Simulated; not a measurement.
# GaN: P on a Ga site

What does P on a Ga site do to the electrons of GaN (F-43m host)? The defect is relaxed in a supercell and its densities are compared with the perfect crystal's.

Method: DFT PBE, scalar-relativistic, plane waves, PAW.

## 1. The starting structure

It takes space group F-43m (No. 216, cubic). Conventional cell: a = 4.507 Å, b = 4.507 Å, c = 4.507 Å, α = 90.00°, β = 90.00°, γ = 90.00°. Ga (site symmetry -43m) is surrounded by 4 N at 1.95 Å. Around N (site symmetry -43m) lie 4 Ga at 1.95 Å.

Structure file:

```
CELL_PARAMETERS angstrom
0.00000 6.76050 6.76050
6.76050 0.00000 6.76050
6.76050 6.76050 0.00000
ATOMIC_POSITIONS crystal
Ga 0.00000 0.00000 0.00000
Ga 0.00000 0.00000 0.33333
Ga 0.00000 0.00000 0.66667
Ga 0.00000 0.33333 0.00000
Ga 0.00000 0.33333 0.33333
Ga 0.00000 0.33333 0.66667
Ga 0.00000 0.66667 0.00000
Ga 0.00000 0.66667 0.33333
Ga 0.00000 0.66667 0.66667
Ga 0.33333 0.00000 0.00000
Ga 0.33333 0.00000 0.33333
Ga 0.33333 0.00000 0.66667
Ga 0.33333 0.33333 0.00000
Ga 0.33333 0.33333 0.33333
Ga 0.33333 0.33333 0.66667
Ga 0.33333 0.66667 0.00000
Ga 0.33333 0.66667 0.33333
Ga 0.33333 0.66667 0.66667
Ga 0.66667 0.00000 0.00000
Ga 0.66667 0.00000 0.33333
Ga 0.66667 0.00000 0.66667
Ga 0.66667 0.33333 0.00000
Ga 0.66667 0.33333 0.33333
Ga 0.66667 0.33333 0.66667
Ga 0.66667 0.66667 0.00000
Ga 0.66667 0.66667 0.33333
Ga 0.66667 0.66667 0.66667
N 0.25000 0.25000 0.25000
N 0.25000 0.25000 0.58333
N 0.25000 0.25000 0.91667
N 0.25000 0.58333 0.25000
N 0.25000 0.58333 0.58333
N 0.25000 0.58333 0.91667
N 0.25000 0.91667 0.25000
N 0.25000 0.91667 0.58333
N 0.25000 0.91667 0.91667
N 0.58333 0.25000 0.25000
N 0.58333 0.25000 0.58333
N 0.58333 0.25000 0.91667
N 0.58333 0.58333 0.25000
N 0.58333 0.58333 0.58333
N 0.58333 0.58333 0.91667
N 0.58333 0.91667 0.25000
N 0.58333 0.91667 0.58333
N 0.58333 0.91667 0.91667
N 0.91667 0.25000 0.25000
N 0.91667 0.25000 0.58333
N 0.91667 0.25000 0.91667
N 0.91667 0.58333 0.25000
N 0.91667 0.58333 0.58333
N 0.91667 0.58333 0.91667
N 0.91667 0.91667 0.25000
N 0.91667 0.91667 0.58333
N 0.91667 0.91667 0.91667
```

The runs take a perfect supercell of 54 atoms; the defect goes to fractional position (0.000, 0.000, 0.000).

## 2. The perfect supercell

input.yaml

```yaml
crystal:
  lattice:
    - [0.0, 6.760502, 6.760502]
    - [6.760502, 0.0, 6.760502]
    - [6.760502, 6.760502, 0.0]
  atoms:
    - { symbol: Ga, position: [0.0, 0.0, 0.0] }
    - { symbol: Ga, position: [0.0, 0.0, 0.333333] }
    - { symbol: Ga, position: [0.0, 0.0, 0.666667] }
    - { symbol: Ga, position: [0.0, 0.333333, 0.0] }
    - { symbol: Ga, position: [0.0, 0.333333, 0.333333] }
    - { symbol: Ga, position: [0.0, 0.333333, 0.666667] }
    - { symbol: Ga, position: [0.0, 0.666667, 0.0] }
    - { symbol: Ga, position: [0.0, 0.666667, 0.333333] }
    - { symbol: Ga, position: [0.0, 0.666667, 0.666667] }
    - { symbol: Ga, position: [0.333333, 0.0, 0.0] }
    - { symbol: Ga, position: [0.333333, 0.0, 0.333333] }
    - { symbol: Ga, position: [0.333333, 0.0, 0.666667] }
    - { symbol: Ga, position: [0.333333, 0.333333, 0.0] }
    - { symbol: Ga, position: [0.333333, 0.333333, 0.333333] }
    - { symbol: Ga, position: [0.333333, 0.333333, 0.666667] }
    - { symbol: Ga, position: [0.333333, 0.666667, 0.0] }
    - { symbol: Ga, position: [0.333333, 0.666667, 0.333333] }
    - { symbol: Ga, position: [0.333333, 0.666667, 0.666667] }
    - { symbol: Ga, position: [0.666667, 0.0, 0.0] }
    - { symbol: Ga, position: [0.666667, 0.0, 0.333333] }
    - { symbol: Ga, position: [0.666667, 0.0, 0.666667] }
    - { symbol: Ga, position: [0.666667, 0.333333, 0.0] }
    - { symbol: Ga, position: [0.666667, 0.333333, 0.333333] }
    - { symbol: Ga, position: [0.666667, 0.333333, 0.666667] }
    - { symbol: Ga, position: [0.666667, 0.666667, 0.0] }
    - { symbol: Ga, position: [0.666667, 0.666667, 0.333333] }
    - { symbol: Ga, position: [0.666667, 0.666667, 0.666667] }
    - { symbol: "N", position: [0.25, 0.25, 0.25] }
    - { symbol: "N", position: [0.25, 0.25, 0.583333] }
    - { symbol: "N", position: [0.25, 0.25, 0.916667] }
    - { symbol: "N", position: [0.25, 0.583333, 0.25] }
    - { symbol: "N", position: [0.25, 0.583333, 0.583333] }
    - { symbol: "N", position: [0.25, 0.583333, 0.916667] }
    - { symbol: "N", position: [0.25, 0.916667, 0.25] }
    - { symbol: "N", position: [0.25, 0.916667, 0.583333] }
    - { symbol: "N", position: [0.25, 0.916667, 0.916667] }
    - { symbol: "N", position: [0.583333, 0.25, 0.25] }
    - { symbol: "N", position: [0.583333, 0.25, 0.583333] }
    - { symbol: "N", position: [0.583333, 0.25, 0.916667] }
    - { symbol: "N", position: [0.583333, 0.583333, 0.25] }
    - { symbol: "N", position: [0.583333, 0.583333, 0.583333] }
    - { symbol: "N", position: [0.583333, 0.583333, 0.916667] }
    - { symbol: "N", position: [0.583333, 0.916667, 0.25] }
    - { symbol: "N", position: [0.583333, 0.916667, 0.583333] }
    - { symbol: "N", position: [0.583333, 0.916667, 0.916667] }
    - { symbol: "N", position: [0.916667, 0.25, 0.25] }
    - { symbol: "N", position: [0.916667, 0.25, 0.583333] }
    - { symbol: "N", position: [0.916667, 0.25, 0.916667] }
    - { symbol: "N", position: [0.916667, 0.583333, 0.25] }
    - { symbol: "N", position: [0.916667, 0.583333, 0.583333] }
    - { symbol: "N", position: [0.916667, 0.583333, 0.916667] }
    - { symbol: "N", position: [0.916667, 0.916667, 0.25] }
    - { symbol: "N", position: [0.916667, 0.916667, 0.583333] }
    - { symbol: "N", position: [0.916667, 0.916667, 0.916667] }
basis:
  ecutwfc: 420
  fft_grid_basis: typed
kpoints:
  mp_grid: { grid: [2, 2, 2] }
hamiltonian:
  xc: pbe
  pseudopotentials: { kind: paw }
scf:
  occupations: { method: gaussian, width: 0.05 }
output:
  forces: true
  stress: false
  eigenvalues: true
  bader: false
  write_density: true
  volumetric_format: npy
```

Launch:

```bash
dft run input.yaml --threads 8 --pin off --max-ram 16384MiB --backend cpu --events-out ev --progress --plain --runs-dir out
```

What it wrote, shortened:

```text
Warning: the atoms were moved onto the symmetric positions of the space group found under crystal.symmetry.tolerance 1.0e-5 (fractional; no operation is sought that the atoms, as they stand in a round, miss by more than twice it, and no atom is moved by as much as it), and the run uses [...]
Warning: RAYON_NUM_THREADS=8 ignored (pool sized by the plan → 8); use --threads N
[...]
Pseudopotentials: kind: paw
Pseudopotential: Ga, paw, valence charge 13, recommended cutoff 420 eV (normal), Ga.paw
Pseudopotential: N, paw, valence charge 5, recommended cutoff 420 eV (normal), N.paw
Functional definition: PBE
[...]
Crystal: 54 atoms, lattice volume = 617.969 Å³
Basis set: ecut = 420 eV, 12039 PW (Γ), exchange–correlation on 128×128×128 points (8 copies of the dense FFT grid, shifted against one another)
[...]
k-points: 3 of 8
[...]
SCF iter   1: F=—  HF=-112533.120438 eV  |F-HF|=—  |Δ(HF+E_count)|=         —  Δρ=6.25e-4  dr2=7.22e-4  ethr=1.77e-3  ⟨swp⟩=5.3  Hψ=2970  notcnv=0  defer=21
[...]
SCF iter   7: F=-112533.127522 eV  HF=-112533.127522 eV  |F-HF|=6.24e-9  |Δ(HF+E_count)|=   3.44e-7  Δρ=1.38e-6  dr2=1.01e-8  ethr=2.06e-11  ⟨swp⟩=9.3  Hψ=3061  notcnv=0
[...]
SCF converged after 7 iterations
Free energy (F): -112533.127522 eV
[...]
E sigma→0 (E₀):  -112533.127522 eV
Fermi energy:    10.513065 eV
[...]
--- Forces (eV/Å), atoms counted from 1 ---
  atom   1  Ga    -0.00000000     0.00000000     0.00000000
  atom   2  Ga    -0.00000000     0.00000000     0.00000000
  atom   3  Ga    -0.00000000     0.00000000     0.00000000
  atom   4  Ga    -0.00000000     0.00000000    -0.00000000
  atom   5  Ga    -0.00000000     0.00000000     0.00000000
  atom   6  Ga    -0.00000000     0.00000000    -0.00000000
  atom   7  Ga     0.00000000     0.00000000     0.00000000
  atom   8  Ga    -0.00000000     0.00000000    -0.00000000
[...]
--- Band table (eV) ---
[...]
```

Run time: 5.3 s. Hardware: 8 threads of Arm Neoverse V2, shared host; peak memory 2.7 GiB.

## 3. Relaxing the defect cell

Atoms within 3.2 Å of the site are nudged at random by about 0.03 Å, and the nearest get small starting moments, so that symmetry and spin can break.

input.yaml

```yaml
crystal:
  lattice:
    - [0.0, 6.760502, 6.760502]
    - [6.760502, 0.0, 6.760502]
    - [6.760502, 6.760502, 0.0]
  atoms:
    - { symbol: P, position: [0.0055541337, 0.0002894841, -0.0017743133], spin: 0.5 }
    - { symbol: Ga, position: [0.004330229, -0.002720105, 0.3276781867] }
    - { symbol: Ga, position: [0.0019928826, -0.0069999691, 0.6700411775] }
    - { symbol: Ga, position: [0.0005093362, 0.3377803683, -0.0042790391] }
    - { symbol: Ga, position: [0.0, 0.333333, 0.333333] }
    - { symbol: Ga, position: [-0.0012487157, 0.3344979472, 0.6692318677] }
    - { symbol: Ga, position: [-0.0005308008, 0.6668847231, -0.0005505887] }
    - { symbol: Ga, position: [0.0080232247, 0.65953557, 0.3323999943] }
    - { symbol: Ga, position: [0.0, 0.666667, 0.666667] }
    - { symbol: Ga, position: [0.3273485327, 0.0081340292, -0.0008893535] }
    - { symbol: Ga, position: [0.333333, 0.0, 0.333333] }
    - { symbol: Ga, position: [0.3328157247, -0.0028279231, 0.6638042387] }
    - { symbol: Ga, position: [0.333333, 0.333333, 0.0] }
    - { symbol: Ga, position: [0.333333, 0.333333, 0.333333] }
    - { symbol: Ga, position: [0.333333, 0.333333, 0.666667] }
    - { symbol: Ga, position: [0.3298853514, 0.6617769327, 0.0039725145] }
    - { symbol: Ga, position: [0.333333, 0.666667, 0.333333] }
    - { symbol: Ga, position: [0.333333, 0.666667, 0.666667] }
    - { symbol: Ga, position: [0.6682731066, -0.0003837606, 0.0009351116] }
    - { symbol: Ga, position: [0.6633994787, 0.0070317891, 0.3297295442] }
    - { symbol: Ga, position: [0.666667, 0.0, 0.666667] }
    - { symbol: Ga, position: [0.6621112382, 0.330164455, 0.0062892403] }
    - { symbol: Ga, position: [0.666667, 0.333333, 0.333333] }
    - { symbol: Ga, position: [0.666667, 0.333333, 0.666667] }
    - { symbol: Ga, position: [0.666667, 0.666667, 0.0] }
    - { symbol: Ga, position: [0.666667, 0.666667, 0.333333] }
    - { symbol: Ga, position: [0.666667, 0.666667, 0.666667] }
    - { symbol: "N", position: [0.25, 0.25, 0.25] }
    - { symbol: "N", position: [0.25, 0.25, 0.583333] }
    - { symbol: "N", position: [0.25, 0.25, 0.916667] }
    - { symbol: "N", position: [0.25, 0.583333, 0.25] }
    - { symbol: "N", position: [0.25, 0.583333, 0.583333] }
    - { symbol: "N", position: [0.25, 0.583333, 0.916667] }
    - { symbol: "N", position: [0.25, 0.916667, 0.25] }
    - { symbol: "N", position: [0.25, 0.916667, 0.583333] }
    - { symbol: "N", position: [0.2430408273, 0.9232928804, 0.9178947027], spin: 0.5 }
    - { symbol: "N", position: [0.583333, 0.25, 0.25] }
    - { symbol: "N", position: [0.583333, 0.25, 0.583333] }
    - { symbol: "N", position: [0.583333, 0.25, 0.916667] }
    - { symbol: "N", position: [0.583333, 0.583333, 0.25] }
    - { symbol: "N", position: [0.583333, 0.583333, 0.583333] }
    - { symbol: "N", position: [0.583333, 0.583333, 0.916667] }
    - { symbol: "N", position: [0.583333, 0.916667, 0.25] }
    - { symbol: "N", position: [0.583333, 0.916667, 0.583333] }
    - { symbol: "N", position: [0.583333, 0.916667, 0.916667] }
    - { symbol: "N", position: [0.916667, 0.25, 0.25] }
    - { symbol: "N", position: [0.916667, 0.25, 0.583333] }
    - { symbol: "N", position: [0.9168860046, 0.2459693052, 0.9223546237], spin: 0.5 }
    - { symbol: "N", position: [0.916667, 0.583333, 0.25] }
    - { symbol: "N", position: [0.916667, 0.583333, 0.583333] }
    - { symbol: "N", position: [0.916667, 0.583333, 0.916667] }
    - { symbol: "N", position: [0.9203794358, 0.9181337324, 0.2494374788], spin: 0.5 }
    - { symbol: "N", position: [0.916667, 0.916667, 0.583333] }
    - { symbol: "N", position: [0.9148901717, 0.9221914619, 0.9140547722], spin: 0.5 }
magnetization:
  spin_polarized: true
basis:
  ecutwfc: 420
  fft_grid_basis: typed
kpoints:
  mp_grid: { grid: [2, 2, 2] }
hamiltonian:
  xc: pbe
  pseudopotentials: { kind: paw }
scf:
  occupations: { method: gaussian, width: 0.05 }
output:
  forces: true
  stress: false
  eigenvalues: false
  bader: false
  write_density: false
  volumetric_format: npy
  populations: true
relax:
  adjacent_minimum: "off"
  max_steps: 30
  f_tol: 0.05
```

Launch:

```bash
dft run input.yaml --threads 8 --pin off --max-ram 16384MiB --backend cpu --events-out ev --progress --plain --runs-dir out
```

What it wrote:

```text
settings of this run that can trade accuracy for cost: output.eigenvalues: false. Do not mix this run's numbers with those of runs without the same settings; the input reference describes each key
Warning: RAYON_NUM_THREADS=8 ignored (pool sized by the plan → 8); use --threads N
Engine: dft, aarch64-unknown-linux-gnu
[... 1 set-up line as earlier in the session ...]
Pseudopotential: P, paw, valence charge 5, recommended cutoff 420 eV (normal), P.paw
[... 3 set-up lines as earlier in the session ...]
  parameter kappa = 0.804
  parameter beta = 0.06672455060314922
  exchange = pbe_x(kappa = kappa, mu = beta*pi^2/3)
  correlation = pbe_c(beta = beta)
Crystal: 54 atoms, lattice volume = 617.969 Å³
Basis set: ecut = 420 eV, 12039 PW (Γ), exchange–correlation on 128×128×128 points (8 copies of the dense FFT grid, shifted against one another)
Bands: 295, of which v1, the nominal top of the filled ones, is band 239 counted from 1 (238 counted from 0)
Symmetry: 1 space group operations
Space group: P1 (ITA 1), of the structure as read, at distance tolerance 8.5e-5 Å
Magnetic group: BNS 1.1 (UNI 1), of the structure as read, at distance tolerance 8.5e-5 Å
k-points: 8
Non-local potential: P, projectors of the file, l = 0: 2, l = 1: 2, l = 2: 2
Non-local potential: Ga, projectors of the file, l = 0: 2, l = 1: 2, l = 2: 3, l = 3: 1
Non-local potential: N, projectors of the file, l = 0: 2, l = 1: 2, l = 2: 1
PAW form: soft (Blöchl's): semilocal exchange-correlation on the pseudo side does not see the compensation charge
PAW one-centre angular grid: P, 110 points (default); XC on 64 Gauss nodes
PAW one-centre angular grid: Ga, 590 points (default); XC on 64 Gauss nodes
PAW one-centre angular grid: N, 110 points (default); XC on 64 Gauss nodes
Initial density: superposition of atomic densities (chi_scale 0.1, normalization cell, long waves kept (reshape's long-wave potential 0.24 eV rms))
Starting moments: Σ|m| = 2.5 μB on 5 of 54 sites
Initial wavefunctions: pseudopotential atomic-orbital guess
Functional: x = pbe(κ = 0.804, μ = 0.2195149727645171), c = pbe(β = 0.06672455060314922)
SCF iter   1: F=—  HF=-109522.593513 eV  |F-HF|=—  |Δ(HF+E_count)|=         —  Δρ=5.48e-2 (↑5.41e-2 ↓5.48e-2)  dr2=8.46e1  dr2_m=4.33e-1  M=0.229 μB ∫|m|=0.539 μB  β_m=0.30  ethr=3.10e-3  ⟨swp⟩=6.0  Hψ=15750  notcnv=0  defer=35
preconditioner: auto → Kerker (q_TF=auto, 2.614 Å⁻¹)  [metal: Δε(μ)=0.016 eV  Ē_g=16.897 eV  σ=0.050 eV  W_gap=0.18  n_scr=168 (ndim 8)  ℏωp=32.7 eV  f_vac=0.000  D(μ)=7.33/eV (n_scr^D=26)]
spin=Collinear: Kerker preconditioning applied to the charge; magnetization (m = ρ↑ − ρ↓) channel mixes plain (no charge-response kernel on spin).
SCF iter   2: F=—  HF=-109509.363657 eV  |F-HF|=—  |Δ(HF+E_count)|=    1.32e1  Δρ=3.40e-2 (↑3.38e-2 ↓3.40e-2)  dr2=3.60e1  dr2_m=2.38e-1  M=0.165 μB ∫|m|=0.451 μB  β_m=0.30  ethr=3.10e-3  ⟨swp⟩=2.0  Hψ=6599  notcnv=0  defer=799
SCF iter   3: F=—  HF=-109502.042406 eV  |F-HF|=—  |Δ(HF+E_count)|=    7.32e0  Δρ=1.60e-2 (↑1.60e-2 ↓1.53e-2)  dr2=4.92e0  dr2_m=1.20e-1  M=0.207 μB ∫|m|=0.434 μB  β_m=0.30  ethr=3.10e-3  ⟨swp⟩=3.4  Hψ=9502  notcnv=0  defer=812
SCF iter   4: F=—  HF=-109501.307923 eV  |F-HF|=—  |Δ(HF+E_count)|=   7.34e-1  Δρ=5.38e-3 (↑5.38e-3 ↓5.01e-3)  dr2=1.10e0  dr2_m=5.52e-2  M=0.314 μB ∫|m|=0.456 μB  β_m=0.30  ethr=1.03e-3  ⟨swp⟩=3.5  Hψ=5393  notcnv=0  defer=793
SCF iter   5: F=—  HF=-109501.253638 eV  |F-HF|=—  |Δ(HF+E_count)|=   5.43e-2  Δρ=4.57e-3 (↑4.57e-3 ↓4.26e-3)  dr2=4.01e-1  dr2_m=2.87e-2  M=0.347 μB ∫|m|=0.453 μB  β_m=0.30  ethr=2.31e-4  ⟨swp⟩=3.6  Hψ=4995  notcnv=0  defer=793
SCF iter   6: F=—  HF=-109501.269440 eV  |F-HF|=—  |Δ(HF+E_count)|=   1.58e-2  Δρ=2.22e-3 (↑1.66e-3 ↓2.22e-3)  dr2=6.45e-2  dr2_m=1.58e-2  M=0.362 μB ∫|m|=0.446 μB  β_m=0.30  ethr=8.38e-5  ⟨swp⟩=2.5  Hψ=8611  notcnv=0  defer=804
[... 132 lines left out ...]
    - { symbol: Ga, position: [0.6661275827970153, 0.6662511559066703, 0.6662285109050006] }
    - { symbol: N, position: [0.2500453529063657, 0.2500747440235627, 0.24998247755037895] }
    - { symbol: N, position: [0.2498966464846494, 0.2500263972907293, 0.5833994236422106] }
    - { symbol: N, position: [0.24984451193473398, 0.25001484837177623, 0.9167228955880107] }
    - { symbol: N, position: [0.2499090747669207, 0.5834978774319443, 0.24994988550724972] }
    - { symbol: N, position: [0.25078237138007736, 0.583156347055416, 0.5830606747150405] }
    - { symbol: N, position: [0.2498612305695978, 0.5834625240234035, 0.9167530196400246] }
    - { symbol: N, position: [0.24986014818139657, 0.9167491767485615, 0.2500117136905532] }
    - { symbol: N, position: [0.24993532195810186, 0.9168134338809136, 0.5833035042576382] }
    - { symbol: N, position: [0.21837145801386681, 0.9270759175618445, 0.9272441092242116] }
    - { symbol: N, position: [0.5834512146898523, 0.2499697393975027, 0.24998272568889102] }
    - { symbol: N, position: [0.5829912972394653, 0.25088087904396567, 0.5831028763997519] }
    - { symbol: N, position: [0.5833281126270593, 0.2499524533264999, 0.916808997817024] }
    - { symbol: N, position: [0.5830341866316139, 0.5832690128888544, 0.25073202245869775] }
    - { symbol: N, position: [0.5830055865801205, 0.5832234328235057, 0.5831153065918839] }
    - { symbol: N, position: [0.583423648994793, 0.5834683096231454, 0.9165492855833848] }
    - { symbol: N, position: [0.5834338328992861, 0.9168240958022533, 0.24991604120741828] }
    - { symbol: N, position: [0.583527494716411, 0.9165189018408643, 0.5834480389968095] }
    - { symbol: N, position: [0.5834369154263589, 0.9164650700971445, 0.9165450622560777] }
    - { symbol: N, position: [0.9166005193684014, 0.24995955565378136, 0.24999576972565507] }
    - { symbol: N, position: [0.9166124316029135, 0.25007016528013193, 0.5833981277221032] }
    - { symbol: N, position: [0.9271022621804091, 0.21830096500380136, 0.9272109856340538] }
    - { symbol: N, position: [0.9167315806321075, 0.5835261762843964, 0.2498962636181502] }
    - { symbol: N, position: [0.9164481009688671, 0.5835893290058275, 0.5834919674973355] }
    - { symbol: N, position: [0.9163948685692525, 0.5834681385271836, 0.9165581012256244] }
    - { symbol: N, position: [0.9271640984098637, 0.9273251920637988, 0.21845236595364192] }
    - { symbol: N, position: [0.916336358383934, 0.9164298354527781, 0.5836600952088936] }
    - { symbol: N, position: [0.927261413060996, 0.927109864140909, 0.9268436130819393] }
--- Löwdin populations: 54 sites ---
  site symbol       q [e]    m [muB]
     0      P      3.3188    -0.0000
     1     Ga     12.2751    -0.0000
     2     Ga     12.2749    -0.0000
     3     Ga     12.2754    -0.0000
     4     Ga     12.2550    -0.0000
     5     Ga     12.2754    -0.0000
     6     Ga     12.2751     0.0000
     7     Ga     12.2754    -0.0000
     8     Ga     12.2537     0.0000
     9     Ga     12.2756    -0.0000
    10     Ga     12.2549    -0.0000
    11     Ga     12.2755    -0.0000
    12     Ga     12.2548    -0.0000
    13     Ga     12.2548    -0.0000
    14     Ga     12.2518    -0.0000
    15     Ga     12.2752     0.0000
    16     Ga     12.2517    -0.0000
    17     Ga     12.2517     0.0000
    18     Ga     12.2753     0.0000
    19     Ga     12.2752    -0.0000
    20     Ga     12.2536    -0.0000
    21     Ga     12.2752     0.0000
    22     Ga     12.2516    -0.0000
    23     Ga     12.2517     0.0000
    24     Ga     12.2536     0.0000
    25     Ga     12.2517     0.0000
    26     Ga     12.2536     0.0000
    27      N      5.7244     0.0000
    28      N      5.7233     0.0000
    29      N      5.7233     0.0000
    30      N      5.7234    -0.0000
    31      N      5.7267    -0.0000
    32      N      5.7234    -0.0000
    33      N      5.7234     0.0000
    34      N      5.7234    -0.0000
    35      N      5.7586     0.0000
    36      N      5.7234     0.0000
    37      N      5.7267     0.0000
    38      N      5.7234    -0.0000
    39      N      5.7267    -0.0000
    40      N      5.7267    -0.0000
    41      N      5.7161    -0.0000
    42      N      5.7234    -0.0000
    43      N      5.7161    -0.0000
    44      N      5.7161    -0.0000
    45      N      5.7233     0.0000
    46      N      5.7234     0.0000
    47      N      5.7587     0.0000
    48      N      5.7234    -0.0000
    49      N      5.7160    -0.0000
    50      N      5.7160    -0.0000
    51      N      5.7587     0.0000
    52      N      5.7160     0.0000
    53      N      5.7583    -0.0000
  spilling = 0.002493 (of n_electrons = 478.000000)
settings of this run that can trade accuracy for cost: output.eigenvalues: false. Do not mix this run's numbers with those of runs without the same settings; the input reference describes each key
```

Wall time 4.9 min (8 threads of Arm Neoverse V2, shared host); peak memory 7 GiB.

```csv
step,energy from step 1 (eV),largest force component (eV/Å)
1,0.000,1.509
2,-0.316,0.765
3,-0.527,0.723
4,-0.798,1.300
5,-0.814,1.990
6,-1.244,0.253
7,-1.266,0.029
8,-1.266,0.029
```

(Part 1 of 3 ends here.)
